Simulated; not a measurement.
# C3H7ClSi: a spread of methods and bases

How do the results and run time of C3H7ClSi respond when the settings are drawn wide?

Method: the settings change from run to run; program: unnamed code, Gaussian basis.

### 1 The geometry

The geometry comes from an earlier relaxation with PBE0-D4 in a triple-zeta def2 set; it is a stationary point, not always the lowest conformer.

12 atoms, charge 0, spin multiplicity 1.

Atoms are counted from 1 here; the program's logs count them from 0.

Bond lengths: C1–C2 1.328 Å, C1–H6 1.083 Å, C1–H7 1.086 Å, C2–C3 1.491 Å, C2–H8 1.088 Å, C3–Si4 1.874 Å, C3–H9 1.094 Å, C3–H10 1.094 Å, Si4–Cl5 2.062 Å, Si4–H11 1.483 Å, Si4–H12 1.482 Å. Angles: C2–C1–H6 121.3°, C2–C1–H7 121.6°, H6–C1–H7 117.1°, C1–C2–C3 125.2°, C1–C2–H8 118.7°, C3–C2–H8 116.0°, C2–C3–Si4 108.5°, C2–C3–H9 111.7°, C2–C3–H10 111.6°, Si4–C3–H9 108.7°, Si4–C3–H10 108.2°, H9–C3–H10 108.0°, C3–Si4–Cl5 110.3°, C3–Si4–H11 110.7°, C3–Si4–H12 110.2°, Cl5–Si4–H11 107.6°, Cl5–Si4–H12 107.8°, H11–Si4–H12 110.1°.

### 2 B2GP-PLYP/def2-TZVP

Set apart from the defaults: density fitting with def2-universal-jkfit, finite nuclei, the search for lower states set to full.

File in.yaml:

```yaml
crystal:
  periodic: [false, false, false]
  atoms:
    - {symbol: C, position_ang: [-1.774050, -0.743994, -0.640418]}
    - {symbol: C, position_ang: [-0.623154, -0.963720, -0.016009]}
    - {symbol: C, position_ang: [0.685392, -0.350370, -0.383873]}
    - {symbol: Si, position_ang: [0.978644, 1.132940, 0.723066]}
    - {symbol: Cl, position_ang: [2.876861, 1.882465, 0.425854]}
    - {symbol: H, position_ang: [-2.696284, -1.197182, -0.297680]}
    - {symbol: H, position_ang: [-1.832141, -0.109908, -1.519815]}
    - {symbol: H, position_ang: [-0.619567, -1.603959, 0.863688]}
    - {symbol: H, position_ang: [1.513055, -1.053589, -0.254311]}
    - {symbol: H, position_ang: [0.692436, -0.008947, -1.422729]}
    - {symbol: H, position_ang: [0.864647, 0.752182, 2.151747]}
    - {symbol: H, position_ang: [0.011160, 2.208781, 0.404480]}
basis:
  gaussian: {orbitals: def2-TZVP, fitting: {mean_field: def2-universal-jkfit}, nuclear_model: gaussian}
hamiltonian: {xc: {name: B2GP-PLYP}}
scf: {lower_state_search: full}
output: {forces: true}
```

Launch:

```console
dft run in.yaml --threads 4 --pin off --events-out ev --progress --plain --max-ram 10444MiB
```

Output (excerpt; [...] marks lines left out):

```text
Functional definition: B2GP-PLYP
  name "B2GP-PLYP"
  cite "Karton, Tarnopolsky, Lamère, Schatz & Martin, J. Phys. Chem. A 112, 12868 (2008) doi:10.1021/jp801805p"
  cite "Becke, Phys. Rev. A 38, 3098 (1988) doi:10.1103/PhysRevA.38.3098"
  cite "Lee, Yang & Parr, Phys. Rev. B 37, 785 (1988) doi:10.1103/PhysRevB.37.785"
[...]
607 factors; integrals over basis functions are off by at most 5.9e-1 eV
[...]
mean field -23606.14124126 eV, -867.5096897990 hartree, gradient 2.4e-6 eV, S^2 0.000000; 0 other end points of the search recorded, 0 dependent functions left out
13 core orbitals not correlated: weight in the atoms' cores, before any rotation towards them, 1.000 or more for the frozen orbitals, at most 0.000 for the correlated occupied ones
reference -23606.14138100 eV, -867.5096949345 hartree; 15, 15 occupied and 181, 181 virtual orbitals, 607 factors
second order -24.72963135 eV of doubles, -0.00000000 eV of singles
[...]
Total energy: -23615.04404829 eV, -867.8368619228 hartree
Atom 0 at    -1.774050    -0.743994    -0.640418 Å, force    -0.255707     0.041410    -0.137657 eV/Å
Atom 1 at    -0.623154    -0.963720    -0.016009 Å, force     0.028212    -0.183252     0.188337 eV/Å
Atom 2 at     0.685392    -0.350370    -0.383873 Å, force     0.182344     0.066444    -0.068823 eV/Å
Atom 3 at     0.978644     1.132940     0.723066 Å, force    -0.144825     0.089094     0.141669 eV/Å
Atom 4 at     2.876861     1.882465     0.425854 Å, force     0.047566     0.022402    -0.006049 eV/Å
Atom 5 at    -2.696284    -1.197182    -0.297680 Å, force     0.111481     0.057102    -0.040000 eV/Å
Atom 6 at    -1.832141    -0.109908    -1.519815 Å, force     0.011953    -0.082085     0.104219 eV/Å
Atom 7 at    -0.619567    -1.603959     0.863688 Å, force    -0.011895     0.072089    -0.107177 eV/Å
Atom 8 at     1.513055    -1.053589    -0.254311 Å, force    -0.092098     0.051391    -0.028264 eV/Å
Atom 9 at     0.692436    -0.008947    -1.422729 Å, force    -0.005304    -0.046793     0.088371 eV/Å
Atom 10 at     0.864647     0.752182     2.151747 Å, force     0.012456     0.043528    -0.174943 eV/Å
Atom 11 at     0.011160     2.208781     0.404480 Å, force     0.115818    -0.131330     0.040317 eV/Å
Dipole moment:    -0.239712    -0.219337    -0.041892 e Å
```

It took 3.4 s on 4 threads of Intel Xeon 6975P-C, shared host.

Largest force 0.293 eV/Å, dipole 1.57 D.

### 3 wB97X/6-31G*

Changes to in.yaml since step 2:

```diff
@@ -16,5 +16,4 @@
 basis:
-  gaussian: {orbitals: def2-TZVP, fitting: {mean_field: def2-universal-jkfit}, nuclear_model: gaussian}
-hamiltonian: {xc: {name: B2GP-PLYP}}
-scf: {lower_state_search: full}
+  gaussian: {orbitals: "6-31G*"}
+hamiltonian: {xc: {name: wB97X}}
 output: {forces: true}
```

Same command.

Output (excerpt; [...] marks lines left out):

```text
Functional definition: wB97X
  name "wB97X"
  cite "Chai & Head-Gordon, J. Chem. Phys. 128, 084106 (2008) doi:10.1063/1.2834918"
  cite "Becke, J. Chem. Phys. 107, 8554 (1997) doi:10.1063/1.475007"
[...]
  # The coefficients of nought are those of the uniform gas.
[...]
      + exact_x_lr(omega)
[...]
      + integral(e_c_pw_opposite_spin*poly(b97_u_opposite, 1, cos1, cos2, cos3, cos4))
985 factors; integrals over basis functions are off by at most 8.2e-4 eV
275 factors; integrals over basis functions are off by at most 5.0e-6 eV
[...]
mean field -23624.24326418 eV, -868.1749268715 hartree, gradient 2.0e-5 eV, S^2 0.000000; 0 other end points of the search recorded, 0 dependent functions left out
[...]
reference -23624.24323633 eV, -868.1749258478 hartree; 28, 28 occupied and 69, 69 virtual orbitals, 985 factors
Total energy: -23624.24323633 eV, -868.1749258478 hartree
[...]
Atom 2 at     0.685392    -0.350370    -0.383873 Å, force     0.280964     0.171763     0.003358 eV/Å
Atom 3 at     0.978644     1.132940     0.723066 Å, force    -0.191845     0.014553     0.080588 eV/Å
Atom 4 at     2.876861     1.882465     0.425854 Å, force     0.167412     0.065681    -0.024015 eV/Å
Atom 5 at    -2.696284    -1.197182    -0.297680 Å, force    -0.102707    -0.036020     0.015920 eV/Å
Atom 6 at    -1.832141    -0.109908    -1.519815 Å, force    -0.016647     0.054837    -0.095560 eV/Å
Atom 7 at    -0.619567    -1.603959     0.863688 Å, force     0.010261    -0.067381     0.078178 eV/Å
Atom 8 at     1.513055    -1.053589    -0.254311 Å, force     0.048037    -0.090070    -0.044693 eV/Å
Atom 9 at     0.692436    -0.008947    -1.422729 Å, force    -0.004274    -0.020357    -0.109290 eV/Å
Atom 10 at     0.864647     0.752182     2.151747 Å, force     0.003081     0.004444     0.005795 eV/Å
Atom 11 at     0.011160     2.208781     0.404480 Å, force     0.006464     0.015728     0.007423 eV/Å
Dipole moment:    -0.347935    -0.275038    -0.036899 e Å
```

It took 1.8 s on 4 threads of Intel Xeon 6975P-C, shared host.

Largest force 0.329 eV/Å, dipole 2.14 D.

### 4 PBE0/def2-TZVPP

Set apart from the defaults: density fitting with cc-pVTZ-jkfit, D3(BJ) dispersion, the search for lower states set to full.

Changes to in.yaml since step 3:

```diff
@@ -16,4 +16,4 @@
 basis:
-  gaussian: {orbitals: "6-31G*"}
-hamiltonian: {xc: {name: wB97X}}
-output: {forces: true}
+  gaussian: {orbitals: def2-TZVPP, fitting: {mean_field: cc-pVTZ-jkfit}}
+hamiltonian: {xc: {name: PBE0}, dispersion: d3bj}
+scf: {lower_state_search: full}
```

Same command.

Output:

```text
Functional definition: PBE0
  name "PBE0"
  cite "Adamo & Barone, J. Chem. Phys. 110, 6158 (1999) doi:10.1063/1.478522"
  cite "Perdew, Burke & Ernzerhof, Phys. Rev. Lett. 77, 3865 (1996) doi:10.1103/PhysRevLett.77.3865"
  parent pbe
  parameter a = 0.25
  parameter kappa = 0.804
  parameter beta = 0.06672455060314922
  exchange = (1 - a)*pbe_x(kappa = kappa, mu = beta*pi^2/3) + a*exact_x
  correlation = pbe_c(beta = beta)
689 factors; integrals over basis functions are off by at most 1.4e0 eV
mean field evaluation 1: about -23608.9793 eV, gradient 5.7e1 eV
mean field evaluation 2: about -23608.9758 eV, gradient 5.7e1 eV
mean field evaluation 4: about -23616.6419 eV, gradient 7.6e0 eV
mean field evaluation 8: about -23616.7789 eV, gradient 4.2e-2 eV
mean field -23616.77937163 eV, -867.9006338794 hartree, gradient 8.5e-5 eV, S^2 0.000000; 0 other end points of the search recorded, 0 dependent functions left out
reference -23616.77940558 eV, -867.9006351271 hartree; 28, 28 occupied and 247, 247 virtual orbitals, 689 factors
Total energy: -23617.03667783 eV, -867.9100897080 hartree
```

Wall time 1.4 s (4 threads of Intel Xeon 6975P-C, shared host).

### 5 rPW86-PBE/x2c-TZVPPall

Set apart from the defaults: the search for lower states set to full.

Changes to in.yaml since step 4:

```diff
@@ -16,4 +16,5 @@
 basis:
-  gaussian: {orbitals: def2-TZVPP, fitting: {mean_field: cc-pVTZ-jkfit}}
-hamiltonian: {xc: {name: PBE0}, dispersion: d3bj}
+  gaussian: {orbitals: x2c-TZVPPall}
+hamiltonian: {xc: {name: rPW86-PBE}}
 scf: {lower_state_search: full}
+output: {forces: true}
```

Launched as before.

Output (excerpt; [...] marks lines left out):

```text
Functional definition: rPW86-PBE
  name "rPW86-PBE"
  cite "Murray, Lee & Langreth, J. Chem. Theory Comput. 5, 2754 (2009) doi:10.1021/ct900365q"
  cite "Perdew, Burke & Ernzerhof, Phys. Rev. Lett. 77, 3865 (1996) doi:10.1103/PhysRevLett.77.3865"
  parent pbe
[...]
1552 factors; their error is unknown
[...]
mean field -23711.24696092 eV, -871.3722537535 hartree, gradient 1.9e-5 eV, S^2 0.000000; 0 other end points of the search recorded, 0 dependent functions left out
[...]
reference -23711.24708205 eV, -871.3722582050 hartree; 28, 28 occupied and 247, 247 virtual orbitals, 1552 factors
Total energy: -23711.24708205 eV, -871.3722582050 hartree
Relativity: scalar
Atom 0 at    -1.774050    -0.743994    -0.640418 Å, force    -0.434653     0.047460    -0.198397 eV/Å
Atom 1 at    -0.623154    -0.963720    -0.016009 Å, force     0.218975    -0.172995     0.213274 eV/Å
Atom 2 at     0.685392    -0.350370    -0.383873 Å, force     0.096627    -0.108106    -0.121162 eV/Å
Atom 3 at     0.978644     1.132940     0.723066 Å, force    -0.206643     0.097839     0.194342 eV/Å
Atom 4 at     2.876861     1.882465     0.425854 Å, force     0.435087     0.190883    -0.053907 eV/Å
Atom 5 at    -2.696284    -1.197182    -0.297680 Å, force    -0.102794    -0.026095     0.008164 eV/Å
Atom 6 at    -1.832141    -0.109908    -1.519815 Å, force    -0.031253     0.050168    -0.086940 eV/Å
Atom 7 at    -0.619567    -1.603959     0.863688 Å, force     0.010256    -0.064890     0.087937 eV/Å
Atom 8 at     1.513055    -1.053589    -0.254311 Å, force     0.088250    -0.059145     0.001074 eV/Å
Atom 9 at     0.692436    -0.008947    -1.422729 Å, force     0.013041     0.024835    -0.103322 eV/Å
Atom 10 at     0.864647     0.752182     2.151747 Å, force    -0.026852    -0.015736     0.061940 eV/Å
Atom 11 at     0.011160     2.208781     0.404480 Å, force    -0.060041     0.035781    -0.003004 eV/Å
Dipole moment:    -0.206918    -0.215332    -0.051248 e Å
```

It took 3.5 s on 4 threads of Intel Xeon 6975P-C, shared host.

Largest force 0.480 eV/Å, dipole 1.46 D.

### 6 PBE0/def2-mTZVP

This run has high accuracy.

Changes to in.yaml since step 5:

```diff
@@ -16,5 +16,4 @@
 basis:
-  gaussian: {orbitals: x2c-TZVPPall}
-hamiltonian: {xc: {name: rPW86-PBE}}
-scf: {lower_state_search: full}
-output: {forces: true}
+  gaussian: {orbitals: def2-mTZVP}
+hamiltonian: {xc: {name: PBE0}}
+accuracy: high
```

Launched as before.

Output:

```text
Functional definition: PBE0
  name "PBE0"
  cite "Adamo & Barone, J. Chem. Phys. 110, 6158 (1999) doi:10.1063/1.478522"
  cite "Perdew, Burke & Ernzerhof, Phys. Rev. Lett. 77, 3865 (1996) doi:10.1103/PhysRevLett.77.3865"
  parent pbe
  parameter a = 0.25
  parameter kappa = 0.804
  parameter beta = 0.06672455060314922
  exchange = (1 - a)*pbe_x(kappa = kappa, mu = beta*pi^2/3) + a*exact_x
  correlation = pbe_c(beta = beta)
2548 factors; integrals over basis functions are off by at most 2.0e-8 eV
mean field evaluation 1: about -23608.0855 eV, gradient 5.7e1 eV
mean field evaluation 2: about -23604.8386 eV, gradient 6.4e1 eV
mean field evaluation 4: about -23615.6909 eV, gradient 4.7e0 eV
mean field evaluation 8: about -23615.9708 eV, gradient 4.5e-1 eV
mean field evaluation 16: about -23615.9714 eV, gradient 5.1e-5 eV
mean field -23615.97137447 eV, -867.8709405313 hartree, gradient 4.0e-8 eV, S^2 0.000000; 0 other end points of the search recorded, 0 dependent functions left out
reference -23615.97137763 eV, -867.8709406475 hartree; 28, 28 occupied and 94, 94 virtual orbitals, 2548 factors
Total energy: -23615.97137763 eV, -867.8709406475 hartree
```

Wall time 2.1 s (4 threads of Intel Xeon 6975P-C, shared host).

(Continued in part 2 of 2.)
